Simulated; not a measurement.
## Nudged elastic band run: Ti₈SiH₄O₁₆

Input:

```yaml
crystal:
  lattice:
    - [5.412068, 0.0, 0.0]
    - [0.0, 5.41331, 0.0]
    - [0.0, 0.0, 20.989768]
  atoms:
    - { symbol: Ti, position: [0.3783491, 0.36589, 0.0665756] }
    - { symbol: Ti, position: [0.12761668, 0.61981918, 0.17811116] }
    - { symbol: O, position: [0.87664747, 0.86872845, 0.15855087] }
    - { symbol: O, position: [0.6280456, 0.121233, 0.0855089] }
    - { symbol: O, position: [0.37785427, 0.86842143, 0.19719869] }
    - { symbol: O, position: [0.1286527, 0.121233, 0.0476423] }
    - { symbol: Ti, position: [0.8783491, 0.86589, 0.0665756] }
    - { symbol: Ti, position: [0.62765855, 0.11985076, 0.17812553] }
    - { symbol: O, position: [0.37574933, 0.36781866, 0.15855857] }
    - { symbol: O, position: [0.1280456, 0.621233, 0.0855089] }
    - { symbol: O, position: [0.87641163, 0.36990644, 0.19714312] }
    - { symbol: O, position: [0.6286527, 0.621233, 0.0476423] }
    - { symbol: Ti, position: [0.87068105, 0.36564098, 0.2915841] }
    - { symbol: Ti, position: [0.64094869, 0.63395765, 0.40171295] }
    - { symbol: O, position: [0.35859393, 0.8478974, 0.38525804] }
    - { symbol: O, position: [0.13986653, 0.1326124, 0.30877008] }
    - { symbol: O, position: [0.85927572, 0.8538528, 0.42564804] }
    - { symbol: O, position: [0.62818512, 0.1209252, 0.27268385] }
    - { symbol: Ti, position: [0.37255987, 0.86362302, 0.2915931] }
    - { symbol: Ti, position: [0.13635072, 0.12940504, 0.4000229] }
    - { symbol: O, position: [0.85528814, 0.35187976, 0.38503657] }
    - { symbol: O, position: [0.63954124, 0.63263701, 0.3094335] }
    - { symbol: O, position: [0.34884397, 0.34295691, 0.427177] }
    - { symbol: O, position: [0.12786784, 0.62116208, 0.27268631] }
    - { symbol: Si, position: [0.80177363, 0.67341719, 0.55226385] }
    - { symbol: H, position: [0.62058756, 0.5532249, 0.50729484] }
    - { symbol: H, position: [1.05937947, 0.61206171, 0.53373048] }
    - { symbol: H, position: [0.75499056, 0.94349626, 0.55608955] }
    - { symbol: H, position: [0.74480111, 0.55867154, 0.61547542] }
basis:
  ecutwfc: 420.0
kpoints:
  mp_grid: { grid: [3, 3, 1] }
hamiltonian:
  xc: pbe
  dispersion: d3bj
  pseudopotentials: { kind: paw, paw: { folder: soft_1 } }
scf:
  occupations: { method: gaussian, width: 0.02 }
  lower_state_search: "off"
neb:
  images: 5
  f_tol: 0.03
  initial_path: idpp
  max_iterations: 27
  spring: 10.0
  constraints: [{ sites: [0, 3, 5, 6, 9, 11] }]
  final_atoms:
    - { symbol: Ti, position: [0.37834914, 0.36589, 0.06657559] }
    - { symbol: Ti, position: [0.12753807, 0.61991609, 0.17790699] }
    - { symbol: O, position: [0.87590125, 0.86810037, 0.15846] }
    - { symbol: O, position: [0.62804555, 0.121233, 0.08550892] }
    - { symbol: O, position: [0.37707621, 0.86936884, 0.19695301] }
    - { symbol: O, position: [0.12865272, 0.121233, 0.04764226] }
    - { symbol: Ti, position: [0.87834914, 0.86589, 0.06657559] }
    - { symbol: Ti, position: [0.62746854, 0.11896757, 0.17801009] }
    - { symbol: O, position: [0.37636765, 0.36841146, 0.15873236] }
    - { symbol: O, position: [0.12804555, 0.621233, 0.08550892] }
    - { symbol: O, position: [0.87714791, 0.36896709, 0.19691151] }
    - { symbol: O, position: [0.62865272, 0.621233, 0.04764226] }
    - { symbol: Ti, position: [0.8640328, 0.37901639, 0.29055019] }
    - { symbol: Ti, position: [0.6664386, 0.66314406, 0.40905068] }
    - { symbol: O, position: [0.38726425, 0.87057405, 0.38632251] }
    - { symbol: O, position: [0.12996345, 0.12422051, 0.30905345] }
    - { symbol: O, position: [0.89257446, 0.90118247, 0.42435217] }
    - { symbol: O, position: [0.63056403, 0.11553468, 0.27303451] }
    - { symbol: Ti, position: [0.38258578, 0.85920342, 0.29099859] }
    - { symbol: Ti, position: [0.12802313, 0.12676543, 0.3965684] }
    - { symbol: O, position: [0.89009345, 0.39371853, 0.38562169] }
    - { symbol: O, position: [0.61827666, 0.61275776, 0.30684523] }
    - { symbol: O, position: [0.37119114, 0.34879558, 0.43245879] }
    - { symbol: O, position: [0.12109883, 0.62541751, 0.27251561] }
    - { symbol: Si, position: [0.67086634, 0.60795211, 0.5336794] }
    - { symbol: H, position: [0.4541538, 1.28642663, 0.47066362] }
    - { symbol: H, position: [0.91982324, 0.63979681, 0.56401655] }
    - { symbol: H, position: [0.49969162, 0.79162707, 0.56449345] }
    - { symbol: H, position: [0.57857683, 0.35752059, 0.55570643] }
  order_check: true
```

Run as:

```bash
$ dft run input.yaml --threads 4 --pin off --max-ram 10240MiB --backend cpu --events-out ev --progress --plain --runs-dir out
```

Output, in part (warnings, iteration lines):

```
NEB end point (image 0): max|allowed force component| = 2.033e-2 eV/Å (the criterion of neb.relax_end_points is 1.000e-2)
NEB end point (image 6): max|allowed force component| = 2.182e-2 eV/Å (the criterion of neb.relax_end_points is 1.000e-2)
NEB iter   1: max|band force component| = 2.894e0 eV/Å  barrier→ = 4.4994 eV  barrier← = 4.2200 eV  Δτ_max = 0.2000 Å  (112 SCF iters)
NEB iter   2: max|band force component| = 3.547e0 eV/Å  barrier→ = 3.7458 eV  barrier← = 3.4664 eV  Δτ_max = 0.2000 Å  (59 SCF iters)
NEB iter   3: max|band force component| = 4.945e0 eV/Å  barrier→ = 3.0904 eV  barrier← = 2.8109 eV  Δτ_max = 0.1031 Å  (56 SCF iters)
NEB iter   4: max|band force component| = 2.334e0 eV/Å  barrier→ = 2.5887 eV  barrier← = 2.3093 eV  Δτ_max = 0.1038 Å  (53 SCF iters)
NEB iter   5: max|band force component| = 2.546e0 eV/Å  barrier→ = 1.9467 eV  barrier← = 1.6672 eV  Δτ_max = 0.2000 Å  (51 SCF iters)
NEB iter   6: max|band force component| = 6.452e-1 eV/Å  barrier→ = 1.2974 eV  barrier← = 1.0179 eV  Δτ_max = 0.1025 Å  (55 SCF iters)
NEB iter   7: max|band force component| = 1.017e0 eV/Å  barrier→ = 1.2543 eV  barrier← = 0.9749 eV  Δτ_max = 0.0503 Å  (49 SCF iters)
NEB iter   8: max|band force component| = 5.789e-1 eV/Å  barrier→ = 1.1934 eV  barrier← = 0.9139 eV  Δτ_max = 0.0506 Å  (44 SCF iters)
NEB iter   9: max|band force component| = 7.232e-1 eV/Å  barrier→ = 1.1449 eV  barrier← = 0.8654 eV  CI = image 4  Δτ_max = 0.1001 Å  (47 SCF iters)
NEB iter  10: max|band force component| = 7.860e-1 eV/Å  barrier→ = 1.1257 eV  barrier← = 0.8463 eV  CI = image 4  Δτ_max = 0.2000 Å  (48 SCF iters)
NEB iter  11: max|band force component| = 8.261e-1 eV/Å  barrier→ = 1.0320 eV  barrier← = 0.7526 eV  CI = image 4  Δτ_max = 0.1997 Å  (50 SCF iters)
NEB iter  12: max|band force component| = 9.262e-1 eV/Å  barrier→ = 1.0001 eV  barrier← = 0.7207 eV  CI = image 4  Δτ_max = 0.1997 Å  (50 SCF iters)
NEB iter  13: max|band force component| = 1.032e0 eV/Å  barrier→ = 0.9561 eV  barrier← = 0.6767 eV  CI = image 4  Δτ_max = 0.2000 Å  (49 SCF iters)
NEB iter  14: max|band force component| = 8.996e-1 eV/Å  barrier→ = 0.9357 eV  barrier← = 0.6563 eV  CI = image 4  Δτ_max = 0.2000 Å  (48 SCF iters)
NEB iter  15: max|band force component| = 8.675e-1 eV/Å  barrier→ = 0.9356 eV  barrier← = 0.6562 eV  CI = image 4  Δτ_max = 0.2000 Å  (46 SCF iters)
NEB iter  16: max|band force component| = 8.851e-1 eV/Å  barrier→ = 0.9647 eV  barrier← = 0.6852 eV  CI = image 4  Δτ_max = 0.2000 Å  (46 SCF iters)
NEB iter  17: max|band force component| = 9.590e-1 eV/Å  barrier→ = 1.0096 eV  barrier← = 0.7302 eV  CI = image 4  Δτ_max = 0.1995 Å  (46 SCF iters)
NEB iter  18: max|band force component| = 1.109e0 eV/Å  barrier→ = 1.1364 eV  barrier← = 0.8570 eV  CI = image 4  Δτ_max = 0.2000 Å  (48 SCF iters)
NEB iter  19: max|band force component| = 1.030e0 eV/Å  barrier→ = 1.1180 eV  barrier← = 0.8386 eV  CI = image 4  Δτ_max = 0.2000 Å  (47 SCF iters)
NEB iter  20: max|band force component| = 1.002e0 eV/Å  barrier→ = 1.0843 eV  barrier← = 0.8049 eV  CI = image 4  Δτ_max = 0.2000 Å  (48 SCF iters)
NEB iter  21: max|band force component| = 9.217e-1 eV/Å  barrier→ = 1.0248 eV  barrier← = 0.7454 eV  CI = image 4  Δτ_max = 0.2000 Å  (47 SCF iters)
NEB iter  22: max|band force component| = 8.495e-1 eV/Å  barrier→ = 0.9790 eV  barrier← = 0.6996 eV  CI = image 4  Δτ_max = 0.2000 Å  (49 SCF iters)
NEB iter  23: max|band force component| = 8.658e-1 eV/Å  barrier→ = 0.9828 eV  barrier← = 0.7033 eV  CI = image 4  Δτ_max = 0.2000 Å  (44 SCF iters)
NEB iter  24: max|band force component| = 9.818e-1 eV/Å  barrier→ = 1.1158 eV  barrier← = 0.8363 eV  CI = image 4  Δτ_max = 0.1735 Å  (48 SCF iters)
```

The run was cut off at its time limit. The band didn't meet its force threshold, so its energies are provisional: the largest band force was still 0.98 eV/Å, and over the last iterations the top moved between 0.98 and 1.12 eV. Neighbouring images lie up to 2.7 Å apart, so the band is torn or far too coarse. Limits of this set-up: coarse k mesh, slab without dipole correction, a typed lattice constant that wasn't relaxed here.

Final band (atoms are numbered from 1 in the order of the input):

| image | path coordinate (Å) | energy (eV) | Si25–H26 (Å) | Ti14–Si25 (Å) | O23–H26 (Å) |
| --- | --- | --- | --- | --- | --- |
| 0 | 0.00 | 0.00 | 1.51 | 3.28 | 2.51 |
| 1 | 1.82 | 0.01 | 1.51 | 3.28 | 2.53 |
| 2 | 3.64 | 0.04 | 1.50 | 3.22 | 2.96 |
| 3 | 5.46 | 0.03 | 1.49 | 3.35 | 2.85 |
| 4 | 7.28 | 1.12 | 1.98 | 2.72 | 1.23 |
| 5 | 9.99 | 0.30 | 3.04 | 2.62 | 0.98 |
| 6 | 12.71 | 0.28 | 2.48 | 2.63 | 0.98 |

The run took 52 min on 4 threads of Arm Neoverse V2, on a shared host, peak memory 4.1 GiB.
